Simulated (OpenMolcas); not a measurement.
**Pt⁴⁺ among point charges: CASSCF and CASPT2 levels and susceptibility**

How does a field of 5 point charges split the states of Pt⁴⁺, and what χT follows?

The numbers are computed with OpenMolcas 26.06 (state-averaged CASSCF and CASPT2, spin-orbit coupling by RASSI with atomic mean-field integrals), except any that are marked as measured or tabulated.

### Step 1. The system

| Quantity | Value |
| --- | --- |
| Species | Pt⁴⁺ (platinum, Z = 78, 74 electrons) |
| Basis | ANO-RCC-VDZP [7s6p4d2f], 59 functions |
| Scalar Hamiltonian | DKH2, point nucleus |
| Inactive shells | 1s 2s 2p 3s 3p 3d 4s 4p 4d 4f 5s 5p |
| Active space | 6 electrons in 5 orbitals (5d) |
| Some configurations of this space | 5d⁶ |
| Orbitals | optimised for each spin and parity, averaged over all roots |

The outer shells:

5d6
```
5d [↑↓][↑ ][↑ ][↑ ][↑ ]
```

The ion sits among 5 point charges of -2 e arranged as a square pyramid (C4v), 2.17 Å from the ion, with the axial distance 1.953 Å.

The work runs as a chain of OpenMolcas steps in one folder; each step below is one input file. Labels, J, g values, rates, χT and fits are worked out afterwards by a script from the matrices that RASSI stores.

### Step 2. One- and two-electron integrals

Input file a.inp:

```
&GATEWAY
Coord
1

Pt 0.0 0.0 0.0
Basis=ANO-RCC-VDZP
Group=NoSym
NoMove
AngMom=0.0 0.0 0.0
AMFI
XField
5 Angstrom 0
2.170000 0.000000 0.000000 -2.000000
0.000000 2.170000 0.000000 -2.000000
-2.170000 0.000000 0.000000 -2.000000
0.000000 -2.170000 0.000000 -2.000000
0.000000 0.000000 1.953000 -2.000000
&SEWARD
```

Output:

```text
Basis set label: PT.ANO-RCC...7S6P4D2F.

      Electronic valence basis set:
      ------------------
      Associated Effective Charge  78.000000 au
      Associated Actual Charge     78.000000 au
      Nuclear Model: Point charge

      Shell  nPrim  nBasis  Cartesian Spherical Contaminant
         s      24       7        X
         p      21       6        X
         d      15       4                 X
         f      11       2                 X
                  Relativistic Douglas-Kroll-Hess integrals:
                    - DKH order of Hamiltonian: 2
                    - DKH order of Properties : 0
                  Atomic mean-field integrals
```

### Step 3. CASSCF: quintets, 5 roots

Input file a.inp:

```
&RASSCF
FileOrb=start.orb
Symmetry=1
Spin=5
nActEl=6 0 0
Inactive=34
Ras2=5
CIRoot=5 5 1
SDav=5
CIMx=300
Iter=120 100
PrWF=0.3
OrbListing=Nothing
MaxOrb=0
>>> COPY $Project.JobIph JOB001
```

start.orb holds the contracted functions of the basis, ordered by shell, or the orbitals of the step before.

Output (excerpt; [...] marks lines left out):

```text
[...]
      Number of active orbitals                  5
[...]
      Spin quantum number                      2.0
[...]
      Active orbitals                            5
[...]
      Number of CSFs                             5
      Number of root(s) required                 5
[...]
      Convergence after  9 iterations
[...]
      Natural orbitals and occupation numbers for root  1
      sym 1:   1.000000   1.000000   1.000000   2.000000   1.000000
      Natural orbitals and occupation numbers for root  2
      sym 1:   1.000000   2.000000   1.000000   1.000000   1.000000
      Natural orbitals and occupation numbers for root  3
      sym 1:   2.000000   1.000000   1.000000   1.000000   1.000000
::    RASSCF root number  1 Total energy: -18402.40068685
::    RASSCF root number  2 Total energy: -18402.40068685
::    RASSCF root number  3 Total energy: -18402.39463657
::    RASSCF root number  4 Total energy: -18402.38224281
::    RASSCF root number  5 Total energy: -18402.35261419
```

### Step 4. Reference wave functions, triplets, 45 roots

Input file a.inp:

```
&RASSCF
FileOrb=start.orb
Symmetry=1
Spin=3
nActEl=6 0 0
Inactive=34
Ras2=5
CIRoot=45 45 1
SDav=45
CIMx=300
Iter=120 100
PrWF=0.3
OrbListing=Nothing
MaxOrb=0
>>> COPY $Project.JobIph JOB002
```

Output (excerpt; [...] marks lines left out):

```text
[...]
      Number of active orbitals                  5
[...]
      Spin quantum number                      1.0
[...]
      Active orbitals                            5
[...]
      Number of CSFs                            45
      Number of root(s) required                45
[...]
      Convergence after  7 iterations
[...]
      Natural orbitals and occupation numbers for root  1
      sym 1:   1.895609   1.059316   0.986545   1.912994   0.145536
      Natural orbitals and occupation numbers for root  2
      sym 1:   1.895609   1.912994   0.986545   1.059316   0.145536
      Natural orbitals and occupation numbers for root  3
      sym 1:   1.138585   1.819108   1.000462   1.819108   0.222736
::    RASSCF root number  1 Total energy: -18402.33129078
::    RASSCF root number  2 Total energy: -18402.33129078
::    RASSCF root number  3 Total energy: -18402.32792044
[...]
::    RASSCF root number 27 Total energy: -18402.25786092
::    RASSCF root number 28 Total energy: -18402.25786092
::    RASSCF root number 29 Total energy: -18402.25771835
::    RASSCF root number 30 Total energy: -18402.25634032
```

### Step 5. Reference wave functions, singlets, 50 roots

Input file a.inp:

```
&RASSCF
FileOrb=start.orb
Symmetry=1
Spin=1
nActEl=6 0 0
Inactive=34
Ras2=5
CIRoot=50 50 1
SDav=50
CIMx=300
Iter=120 100
PrWF=0.3
OrbListing=Nothing
MaxOrb=0
>>> COPY $Project.JobIph JOB003
```

Output (excerpt; [...] marks lines left out):

```text
[...]
      Number of active orbitals                  5
[...]
      Spin quantum number                      0.0
[...]
      Active orbitals                            5
[...]
      Number of CSFs                            50
      Number of root(s) required                50
[...]
      Convergence after  7 iterations
[...]
      Natural orbitals and occupation numbers for root  1
      sym 1:   1.898750   0.209242   1.903172   1.898750   0.090086
      Natural orbitals and occupation numbers for root  2
      sym 1:   1.891068   1.110684   0.940318   1.871831   0.186098
      Natural orbitals and occupation numbers for root  3
      sym 1:   1.871831   0.186098   1.891068   1.110684   0.940318
::    RASSCF root number  1 Total energy: -18402.29477878
::    RASSCF root number  2 Total energy: -18402.28663854
::    RASSCF root number  3 Total energy: -18402.28663854
[...]
::    RASSCF root number 27 Total energy: -18402.22075752
::    RASSCF root number 28 Total energy: -18402.20815058
::    RASSCF root number 29 Total energy: -18402.20815058
::    RASSCF root number 30 Total energy: -18402.19945483
```

### Step 6. State interaction with spin-orbit coupling

Input file a.inp:

```
&RASSI
NrOfJobIphs=3 5 45 50
1 2 3 4 5
1 2 3 4 5 6 7 8 9 10 11 12 13 14 15 16 17 18 19 20 21 22 23 24 25 26 27
28 29 30 31 32 33 34 35 36 37 38 39 40 41 42 43 44 45
1 2 3 4 5 6 7 8 9 10 11 12 13 14 15 16 17 18 19 20 21 22 23 24 25 26 27
28 29 30 31 32 33 34 35 36 37 38 39 40 41 42 43 44 45 46 47 48 49 50
IphNames
JOB001
JOB002
JOB003
EJob
SpinOrbit
DIPRint=1.0
SOCoupling=1000.0
Subsets=2
Property=9
'ANGMOM' 1 'ANGMOM' 2 'ANGMOM' 3 'MLTPL  1' 1 'MLTPL  1' 2 'MLTPL  1' 3
'AMFI' 1 'AMFI' 2 'AMFI' 3
SOProperty=3
'ANGMOM' 1 'ANGMOM' 2 'ANGMOM' 3
```

Output (excerpt; [...] marks lines left out):

```text
SPIN-FREE ENERGIES:
  (Shifted by EMIN (a.u.) =     -18402.4006868460)
 SF State       Relative EMIN(au)   Rel lowest level(eV)    D:o, cm**(-1)      L_eff
     1             0.0000000000        0.0000000000              0.0000         2.0
     2             0.0000000000        0.0000000000              0.0000         2.0
     3             0.0060502806        0.1646365212           1327.8831         2.0
     4             0.0184440334        0.5018877168           4047.9974         2.0
     5             0.0480726562        1.3081236148          10550.7285         2.0
     6             0.0693960704        1.8883632763          15230.6770         4.1
     7             0.0693960704        1.8883632763          15230.6770         4.1
     8             0.0727664076        1.9800748227          15970.3805         4.0
     9             0.0804592742        2.1894083865          17658.7695         4.2
    10             0.0867023719        2.3592917315          19028.9711         4.7
[...]
Eigenvalues of complex Hamiltonian:
   -----------------------------------
  (Shifted by EMIN (a.u.) =     -18402.4006868460)
 SO State       Relative EMIN(au)   Rel lowest level(eV)    D:o, cm**(-1)     J-value
     1            -0.0473461125        0.0000000000              0.0000         3.9
     2            -0.0467904239        0.0151210566            121.9595         3.8
     3            -0.0467904239        0.0151210566            121.9595         3.8
     4            -0.0457149123        0.0443872203            358.0071         3.4
     5            -0.0437576993        0.0976456972            787.5657         3.4
     6            -0.0384472833        0.2421494780           1953.0673         2.7
     7            -0.0384472833        0.2421494780           1953.0673         2.7
     8            -0.0232586707        0.6554526829           5286.5824         1.6
     9            -0.0218013411        0.6951086409           5606.4293         1.6
    10            -0.0142703953        0.9000361161           7259.2808         1.3
    11            -0.0124363555        0.9499428815           7661.8060         2.4
[...]
```

These steps: 16 s of run time, 1 thread, shared host.

States without spin-orbit coupling:

```
  state  degeneracy  E (cm-1)  free-ion L (%)
quintet           2         0         D (100)
quintet           1      1328         D (100)
quintet           1      4048         D (100)
quintet           1     10551         D (100)
triplet           2     15231          H (57)
triplet           1     15970          G (38)
triplet           1     17659          H (55)
triplet           2     19029          H (75)
triplet           1     19061          H (64)
triplet           2     20415          H (68)
triplet           1     20728          H (45)
triplet           1     21345          H (89)
triplet           2     21441          P (34)
triplet           1     22761          H (60)
singlet           1     23244          I (49)
triplet           1     23714          F (65)
triplet           2     23986          F (36)
triplet           1     24971          P (57)
singlet           2     25031          I (62)
triplet           1     25862          G (96)
triplet           2     26329          F (54)
triplet           2     26724          G (60)
singlet           1     27103          I (54)
singlet           1     27516          I (52)
```

With spin-orbit coupling:

```json
{"E (cm-1)": "0.0", "Degeneracy": "1", "2S+1": "5", "g": ""}
{"E (cm-1)": "122.0", "Degeneracy": "2", "2S+1": "5", "g": "0.00 0.00 2.75"}
{"E (cm-1)": "358.0", "Degeneracy": "1", "2S+1": "5", "g": ""}
{"E (cm-1)": "787.6", "Degeneracy": "1", "2S+1": "5", "g": ""}
{"E (cm-1)": "1953", "Degeneracy": "2", "2S+1": "5", "g": "0.00 0.00 9.03"}
{"E (cm-1)": "5287", "Degeneracy": "1", "2S+1": "5", "g": ""}
{"E (cm-1)": "5606", "Degeneracy": "1", "2S+1": "5", "g": ""}
{"E (cm-1)": "7259", "Degeneracy": "1", "2S+1": "5", "g": ""}
{"E (cm-1)": "7662", "Degeneracy": "2", "2S+1": "5", "g": "0.00 0.00 4.46"}
{"E (cm-1)": "7938", "Degeneracy": "1", "2S+1": "5", "g": ""}
{"E (cm-1)": "8243", "Degeneracy": "1", "2S+1": "5", "g": ""}
{"E (cm-1)": "9722", "Degeneracy": "1", "2S+1": "5", "g": ""}
{"E (cm-1)": "10012", "Degeneracy": "2", "2S+1": "5", "g": "0.00 0.00 1.28"}
{"E (cm-1)": "10584", "Degeneracy": "1", "2S+1": "5", "g": ""}
{"E (cm-1)": "11525", "Degeneracy": "2", "2S+1": "5", "g": "0.00 0.00 1.15"}
{"E (cm-1)": "15472", "Degeneracy": "1", "2S+1": "5", "g": ""}
{"E (cm-1)": "16390", "Degeneracy": "2", "2S+1": "5", "g": "0.00 0.00 1.08"}
{"E (cm-1)": "16416", "Degeneracy": "1", "2S+1": "3", "g": ""}
{"E (cm-1)": "17073", "Degeneracy": "2", "2S+1": "3", "g": "0.00 0.00 0.56"}
{"E (cm-1)": "17258", "Degeneracy": "1", "2S+1": "3", "g": ""}
{"E (cm-1)": "17782", "Degeneracy": "1", "2S+1": "5", "g": ""}
{"E (cm-1)": "18648", "Degeneracy": "1", "2S+1": "5", "g": ""}
{"E (cm-1)": "20680", "Degeneracy": "1", "2S+1": "3", "g": ""}
{"E (cm-1)": "21437", "Degeneracy": "1", "2S+1": "3", "g": ""}
```

The table of states holds 24 of 76 computed; the rest, higher up, is left out. Principal g values are given for doublets only; a zero marks a field direction without first-order Zeeman splitting.

Powder χT (cm³ K/mol): 0.11 at 2 K, 0.28 at 5 K, 0.56 at 10 K, 1.13 at 20 K, 2.62 at 50 K, 3.74 at 100 K, 4.11 at 150 K, 4.29 at 200 K, 4.39 at 250 K, 4.46 at 300 K.

Orbitals of the lowest block (energies include the constant potential of the surroundings):

```
shell     space  energy (hartree)  mean occupation  ⟨r²⟩ (bohr²)
   1s  inactive        -2889.6170            2.000      0.000375
   2s  inactive         -513.0249            2.000       0.00612
   2p  inactive         -446.7906            6.000       0.00512
   3s  inactive         -122.5254            2.000        0.0398
   3p  inactive         -102.7772            6.000        0.0407
   3d  inactive          -80.2698           10.000        0.0340
   4s  inactive          -27.1748            2.000         0.195
   4p  inactive          -20.5473            6.000         0.220
   4d  inactive          -12.1195           10.000         0.253
   4f  inactive           -2.7605           14.000         0.317
   5s  inactive           -3.7871            2.000          1.04
   5p  inactive           -1.9098            6.000          1.34
   5d      RAS2                              6.000          2.45
```

[end of part 1 of 2]

Run times: of two timed runs behind this, the shorter took 14 s of wall time and the longer 16 s, on one thread (processor not recorded).
